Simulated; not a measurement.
# Zr2NbC2: further runs on a relaxed guess, part 2 of 3

This session takes a relaxed cell of Zr2NbC2 and sets out to get its elastic tensor, see how the gap depends on the level of theory and fit an equation of state.

DFT PBE, scalar-relativistic, plane waves, PAW.

## (3) Level of theory: r2SCAN

Contents of input.yaml:

```yaml
crystal:
  lattice:
    - [3.2923292184, 0.0, 0.0]
    - [-1.6461646092, 2.8512407407, 0.0]
    - [0.0, 0.0, 7.8499311319]
  atoms:
    - { symbol: Zr, position: [0.6666666667, 0.3333333333, 0.6835345416] }
    - { symbol: Zr, position: [0.3333333333, 0.6666666667, 0.3164654584] }
    - { symbol: Nb, position: [0.0, 0.0, 0.0] }
    - { symbol: C, position: [0.6666666667, 0.3333333333, 0.1635444464] }
    - { symbol: C, position: [0.3333333333, 0.6666666667, 0.8364555536] }
basis:
  ecutwfc: 500
kpoints:
  mp_grid: { grid: [12, 12, 6] }
  band_path:
    path:
      - [[0.0, 0.0, 0.0], [0.5, 0.0, 0.0], [0.33333333, 0.33333333, 0.0], [0.0, 0.0, 0.0], [0.0, 0.0, 0.5], [0.5, 0.0, 0.5], [0.33333333, 0.33333333, 0.5], [0.0, 0.0, 0.5]]
      - [[0.5, 0.0, 0.5], [0.5, 0.0, 0.0]]
      - [[0.33333333, 0.33333333, 0.5], [0.33333333, 0.33333333, 0.0]]
    npoints: 14
hamiltonian:
  xc: r2scan
scf:
  occupations: { method: gaussian, width: 0.1 }
  n_extra_bands: 12
output:
  forces: true
  stress: true
  eigenvalues: true
  populations: true
  dos: { projected: true, de: 0.02, nscf_kmesh: { grid: [15, 15, 8] } }
  bader: true
```

The run is started by

```console
$ dft run input.yaml --threads 1 --pin off --max-ram 2560MiB --backend cpu --events-out ev --progress --plain --runs-dir out
```

The log of the run:

```text
Warning: RAYON_NUM_THREADS=1 ignored (pool sized by the plan → 1); use --threads N
scf.n_extra_bands = 12 over 23 filled bands (N_el = 45.0): the run solves 35 bands
Engine: dft, x86_64-unknown-linux-gnu
Pseudopotentials: kind: paw
Pseudopotential: Zr, paw, valence charge 12, recommended cutoff 500 eV (meta_gga), Zr.paw
Pseudopotential: Nb, paw, valence charge 13, recommended cutoff 500 eV (meta_gga), Nb.paw
Pseudopotential: C, paw, valence charge 4, recommended cutoff 500 eV (meta_gga), C.paw
Functional definition: r2SCAN
  parameter k0 = 0.174
  parameter k1 = 0.065
  parameter a1 = 4.9479
  exchange = r2scan_x(k0 = k0, k1 = k1, a1 = a1)
  correlation = r2scan_c
Crystal: 5 atoms, lattice volume = 73.689 Å³
Basis set: ecut = 500 eV, 1841 PW (Γ), exchange–correlation on 100×100×240 points (64 copies of the dense FFT grid, shifted against one another)
Bands: 35, of which v1, the nominal top of the filled ones, is band 23 counted from 1 (22 counted from 0)
Symmetry: 12 space group operations
Space group: P-3m1 (ITA 164), of the structure as read, at distance tolerance 4.2e-5 Å
k-points: 100 of 864
Non-local potential: Zr, projectors of the file, l = 0: 3, l = 1: 2, l = 2: 2, l = 3: 2
Non-local potential: Nb, projectors of the file, l = 0: 3, l = 1: 2, l = 2: 2, l = 3: 1
Non-local potential: C, projectors of the file, l = 0: 2, l = 1: 2, l = 2: 1
PAW form: soft (Blöchl's): semilocal exchange-correlation on the pseudo side does not see the compensation charge
PAW frozen core: Zr, regenerated for the run's functional (the file was generated under x = pbe(κ = 0.804, μ = 0.2195149727645171), c = pbe(β = 0.06672455060314922))
PAW frozen core: Nb, regenerated for the run's functional (the file was generated under x = pbe(κ = 0.804, μ = 0.2195149727645171), c = pbe(β = 0.06672455060314922))
PAW frozen core: C, regenerated for the run's functional (the file was generated under x = pbe(κ = 0.804, μ = 0.2195149727645171), c = pbe(β = 0.06672455060314922))
PAW one-centre angular grid: Zr, 590 points (default); XC on 160 Gauss nodes
PAW one-centre angular grid: Nb, 590 points (default); XC on 160 Gauss nodes
PAW one-centre angular grid: C, 302 points (default); XC on 239 of its mesh's 2573 points in the sphere
Initial density: superposition of atomic densities (neutral atoms: chi_scale 0, normalization atom), corrected by the library's trained network
Initial wavefunctions: pseudopotential atomic-orbital guess
Functional: x = r2scan, c = r2scan; τ floored in thin density (d = 2e-4 eV/Å³)
SCF iter   1: F=—  HF=-13460.645029 eV  |F-HF|=—  |Δ(HF+E_count)|=         —  Δρ=9.10e-3  dr2=6.69e-2  dr2_τ=2.67e-1  ethr=1.77e-3  ⟨swp⟩=5.3  Hψ=13859  notcnv=0  defer=128
preconditioner: auto → Kerker (q_TF=auto, 2.513 Å⁻¹)  [metal: Δε(μ)=0.021 eV  Ē_g=8.743 eV  σ=0.100 eV  W_gap=0.12  n_scr=24 (ndim 8)  ℏωp=19.8 eV  f_vac=0.000  D(μ)=2.12/eV (n_scr^D=10)]
SCF iter   2: F=—  HF=-13460.725577 eV  |F-HF|=—  |Δ(HF+E_count)|=   8.05e-2  Δρ=5.67e-3  dr2=2.90e-2  dr2_τ=7.80e-4  ethr=1.49e-4  ⟨swp⟩=2.0  Hψ=6150  notcnv=0  defer=468
SCF iter   3: F=—  HF=-13460.725314 eV  |F-HF|=—  |Δ(HF+E_count)|=   2.63e-4  Δρ=1.60e-3  dr2=6.79e-3  dr2_τ=6.88e-4  ethr=6.44e-5  ⟨swp⟩=2.4  Hψ=4564  notcnv=0  defer=468
SCF iter   4: F=—  HF=-13460.725011 eV  |F-HF|=—  |Δ(HF+E_count)|=   3.03e-4  Δρ=5.74e-4  dr2=2.94e-4  dr2_τ=2.01e-5  ethr=1.51e-5  ⟨swp⟩=1.8  Hψ=3233  notcnv=0  defer=468
SCF iter   5: F=—  HF=-13460.725090 eV  |F-HF|=—  |Δ(HF+E_count)|=   7.85e-5  Δρ=1.89e-4  dr2=3.25e-5  dr2_τ=1.63e-6  ethr=6.53e-7  ⟨swp⟩=2.0  Hψ=4600  notcnv=0  defer=468
SCF iter   6: F=—  HF=-13460.725105 eV  |F-HF|=—  |Δ(HF+E_count)|=   1.51e-5  Δρ=4.66e-5  dr2=2.55e-6  dr2_τ=4.30e-7  ethr=7.22e-8  ⟨swp⟩=2.0  Hψ=4176  notcnv=0  defer=468
SCF iter   7: F=—  HF=-13460.725106 eV  |F-HF|=—  |Δ(HF+E_count)|=   8.69e-7  Δρ=1.67e-5  dr2=2.46e-7  dr2_τ=1.13e-8  ethr=5.67e-9  ⟨swp⟩=2.0  Hψ=4118  notcnv=0  defer=468
SCF iter   8: F=-13460.725106 eV  HF=-13460.725106 eV  |F-HF|=1.96e-8  |Δ(HF+E_count)|=   7.45e-8  Δρ=5.09e-6  dr2=3.52e-8  dr2_τ=2.54e-9  ethr=2.22e-10  ⟨swp⟩=9.8  Hψ=14516  notcnv=0
SCF 1 converged in 8 iterations: F = -13460.725106 eV  dr2 = 3.52e-8
NSCF: frozen V_eff on 129 k-points
NSCF: frozen V_eff on 192 k-points
SCF converged after 8 iterations
Free energy (F): -13460.725106 eV
Harris-Foulkes:  -13460.725106 eV  (|F-HF|=1.96e-8)
Internal energy: -13460.714400 eV  (E = F + TS)
E sigma→0 (E₀):  -13460.719753 eV
Entropy (-TS):   -0.010706 eV (-2.141 meV/atom)
Fermi energy:    15.419797 eV
--- Per-component energies (eV) ---
  E_band       = -249.879320
  E_kinetic    = 1237.222834
  E_local      = -2356.407653  (includes V_loc(G=0)·N_el)
  E_nonlocal   = 326.516612
  E_hartree    = 784.283157
  E_xc         = -578.348021
  E_vxc        = -792.285872  (∫ρ·V_xc dr)
  E_paw        = -9231.266936  (= ΣΔE_a)
  E_vpaw       = -279.699668  (= ΣTr[D̂ρ^β])
  E_aug_tail   = 0.000032  (compensation charges beyond the density's cutoff)
  E_vtau       = 46.206956  (kinetic-family band-sum trace: ∫τ·v_τ [+ j·A + Jᵃ·Aᵃ] dr)
  E_ewald      = -3642.142965
  E_core_change = -0.571461  (= ΣΔE_core)
  E_smearing   = -0.010706  (= −TS)
  E_closure    = 0.000000  (closes the sum)
  Σ components = -13460.725106   (vs F -13460.725106, Δ=0.00e0)
--- Forces (eV/Å), atoms counted from 1 ---
  atom   1  Zr     0.00000000     0.00000000     0.02905563
  atom   2  Zr    -0.00000000    -0.00000000    -0.02905563
  atom   3  Nb     0.00000000     0.00000000     0.00000000
  atom   4  C      0.00000000     0.00000000     0.01040065
  atom   5  C      0.00000000    -0.00000000    -0.01040065
  max |Σ_I F_I| component: 1.36e-31 eV/Å
--- Stress (GPa, compression-positive) ---
       -0.147648       0.000000       0.000000
       -0.000000      -0.147648       0.000000
        0.000000       0.000000      -0.103662
  P = ⅓ Tr σ = -0.1330 GPa (-1.330 kbar)
--- Band table (eV; the first three rows and the last of 100) ---
  k-point 0: bands = ["-41.7871", "-34.9759", "-34.9464", "-17.2580", "-16.9340", "-16.9340", "-12.6017", "-12.2909", "-12.0418", "-12.0418", "-12.0130", "-12.0130", "2.7283", "4.5245", "9.0229", "11.1041", "11.1041", "12.0231", "13.0138", "13.0138", "13.3228", "15.0997", "15.0997", "15.8078", "17.3417", "17.3417", "18.1692", "18.1737", "18.1737", "18.5104", "18.5104", "18.9650", "20.5620", "20.5620", "21.0995"]
  k-point 1: bands = ["-41.7871", "-34.9762", "-34.9461", "-17.2583", "-16.9340", "-16.9340", "-12.5908", "-12.3019", "-12.0415", "-12.0415", "-12.0132", "-12.0132", "2.7512", "4.4866", "9.0684", "11.0961", "11.0961", "11.8704", "13.0421", "13.0421", "13.5256", "15.1254", "15.1254", "15.6991", "17.2450", "17.2450", "17.8069", "17.8069", "18.2444", "18.9062", "18.9062", "18.9130", "20.7187", "20.7187", "21.2001"]
  k-point 2: bands = ["-41.7871", "-34.9767", "-34.9455", "-17.2587", "-16.9340", "-16.9340", "-12.5661", "-12.3269", "-12.0410", "-12.0410", "-12.0137", "-12.0137", "2.7998", "4.4086", "9.1639", "11.0804", "11.0804", "11.6227", "13.0998", "13.0998", "13.9133", "15.1802", "15.1802", "15.4416", "17.0719", "17.0719", "17.4403", "17.4403", "18.3876", "18.8143", "19.3255", "19.3255", "21.0445", "21.0445", "21.5324"]
  k-point 99: bands = ["-41.7350", "-34.8718", "-34.8718", "-17.2554", "-17.2554", "-17.1462", "-12.5727", "-12.5727", "-12.4931", "-12.4426", "-12.2900", "-12.2900", "4.3457", "4.3457", "10.3221", "10.9454", "10.9454", "11.6860", "12.0491", "12.0491", "14.4059", "15.0489", "15.0489", "15.8034", "17.5158", "17.5158", "18.0958", "19.0266", "19.9594", "19.9594", "21.3782", "21.3809", "21.3809", "22.7703", "22.7703"]
--- Löwdin populations: 5 sites ---
  site symbol       q [e]
     0     Zr     11.5253
     1     Zr     11.5253
     2     Nb     12.3356
     3      C      4.7056
     4      C      4.7056
  spilling = 0.004500 (of n_electrons = 45.000000)
--- Bader charges: 5 sites ---
  site symbol  charge [e]  shift [e]
     0     Zr      1.1810     0.0006
     1     Zr      1.1810     0.0006
     2     Nb      1.7215     0.0017
     3      C     -2.0418     0.0015
     4      C     -2.0418     0.0015
  estimated error of the sums over rays = 7.0e-4 e
```

Wall time 3.3 min (1 thread of Intel Xeon at 2.50GHz (Skylake/Cascade Lake), shared host); peak memory 0.77 GiB.

By site:

```csv
atom,Löwdin electrons,Bader charge (e),Bader volume (Å³)
Zr1,11.53,+1.18,17.6
Zr2,11.53,+1.18,17.6
Nb3,12.34,+1.72,11.7
C4,4.71,-2.04,13.4
C5,4.71,-2.04,13.4
```

The Löwdin counts miss 0.20 of the 45 electrons, which the atomic orbitals do not span, so they are no charges.

bands.tsv at the labelled points (eV, zero at the Fermi level; the bands nearest the Fermi level):

```
point  band 20  band 21  band 22  band 23  band 24  band 25  band 26  band 27
    Γ    -2.41    -2.10    -0.32    -0.32     0.39     1.92     1.92     2.75
    M    -2.85    -2.49    -1.01     0.57     1.86     2.50     2.74     3.50
    K    -3.40    -1.25    -0.28    -0.28     1.13     1.56     2.44     2.44
    Γ    -2.41    -2.10    -0.32    -0.32     0.39     1.92     1.92     2.75
    A    -2.29    -1.29    -0.21    -0.21    -0.15     1.58     1.58     1.88
    L    -2.58    -2.35    -1.14     0.34     1.30     2.30     2.95     3.03
    H    -3.37    -1.01    -0.37    -0.37     0.38     2.10     2.10     2.68
    A    -2.29    -1.29    -0.21    -0.21    -0.15     1.58     1.58     1.88
    L    -2.58    -2.35    -1.14     0.34     1.30     2.30     2.95     3.03
    M    -2.85    -2.49    -1.01     0.57     1.86     2.50     2.74     3.50
    H    -3.37    -1.01    -0.37    -0.37     0.38     2.10     2.10     2.68
    K    -3.40    -1.25    -0.28    -0.28     1.13     1.56     2.44     2.44
```

States per cell in windows of 1 eV, from dos.tsv and pdos.tsv (zero at the Fermi level):

```csv
from,to,total,Zr 4d,Nb 4d,C 2p
-6,-5,1.82,0.35,0.35,0.82
-5,-4,3.72,0.55,0.96,1.80
-4,-3,4.81,1.29,0.82,2.43
-3,-2,1.88,0.67,0.28,0.82
-2,-1,2.67,1.32,0.52,0.25
-1,0,1.96,1.20,0.47,0.15
0,1,2.37,1.62,0.35,0.21
1,2,2.55,1.42,0.68,0.33
2,3,4.35,1.75,1.92,0.46
3,4,3.69,2.01,0.83,0.59
4,5,3.79,2.46,0.66,0.41
```

The solved bands begin to run out at 5.7 eV, so nothing above is shown.

A further 28 or so states lie below the table's range.

## (4) The levels side by side

```csv
level,gap (eV),pressure (GPa),CPU time,against the first
PBE,0.00,0.0,2.8 min,× 1
r2SCAN,0.00,-0.1,3.3 min,× 1.2
```

All at the geometry relaxed with the first.

[end of part 2 of 3]
